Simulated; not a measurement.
# InPt: the effect of functional

The system is InPt.

```
CELL_PARAMETERS angstrom
1.55014 0.89497 4.24027
-1.55014 0.89497 4.24027
0.00000 -1.78995 4.24027
ATOMIC_POSITIONS crystal
Pt 0.00000 0.00000 0.00000
In 0.50000 0.50000 0.50000
```

The cell comes from a database or a generator and needn't be the stable form of this composition.

The cell isn't the ideal one: volume scaled by 0.94.

Alike in all runs:

* Program: an electronic-structure code
* Task: single point
* Potentials or basis: built-in PAW
* k mesh: 10 × 10 × 10
* Occupations: fermi-dirac, width 0.05 eV
* Spin: no spin polarisation

Problem. One run gave: pressure -2.3 GPa. Which functional did it use?
A. PBEsol
B. r2SCAN
C. LDA

Solution. C.

| functional | cutoff | pressure (GPa) |
| --- | --- | --- |
| LDA | 420 eV (not typed: the program's choice for these potentials) | -2.3 |
| PBEsol | 420 eV (not typed: the program's choice for these potentials) | 1.9 |
| r2SCAN | 500 eV (not typed: the program's choice for these potentials) | 4.8 |

Caveats: the PAW data sets come from PBE, with cores solved anew for the run's functional, which leaves a small shift of forces and pressure.

Wall time of the runs with 2 atoms in the input: PBEsol single point, 1.5 s; LDA single point, 1.8 s; r2SCAN single point, 3.1 s. They ran on 2 threads of Intel Xeon Platinum 8488C (Sapphire Rapids). This isn't a like-for-like benchmark. The hosts were shared, so the times are rough. The program was a development build.
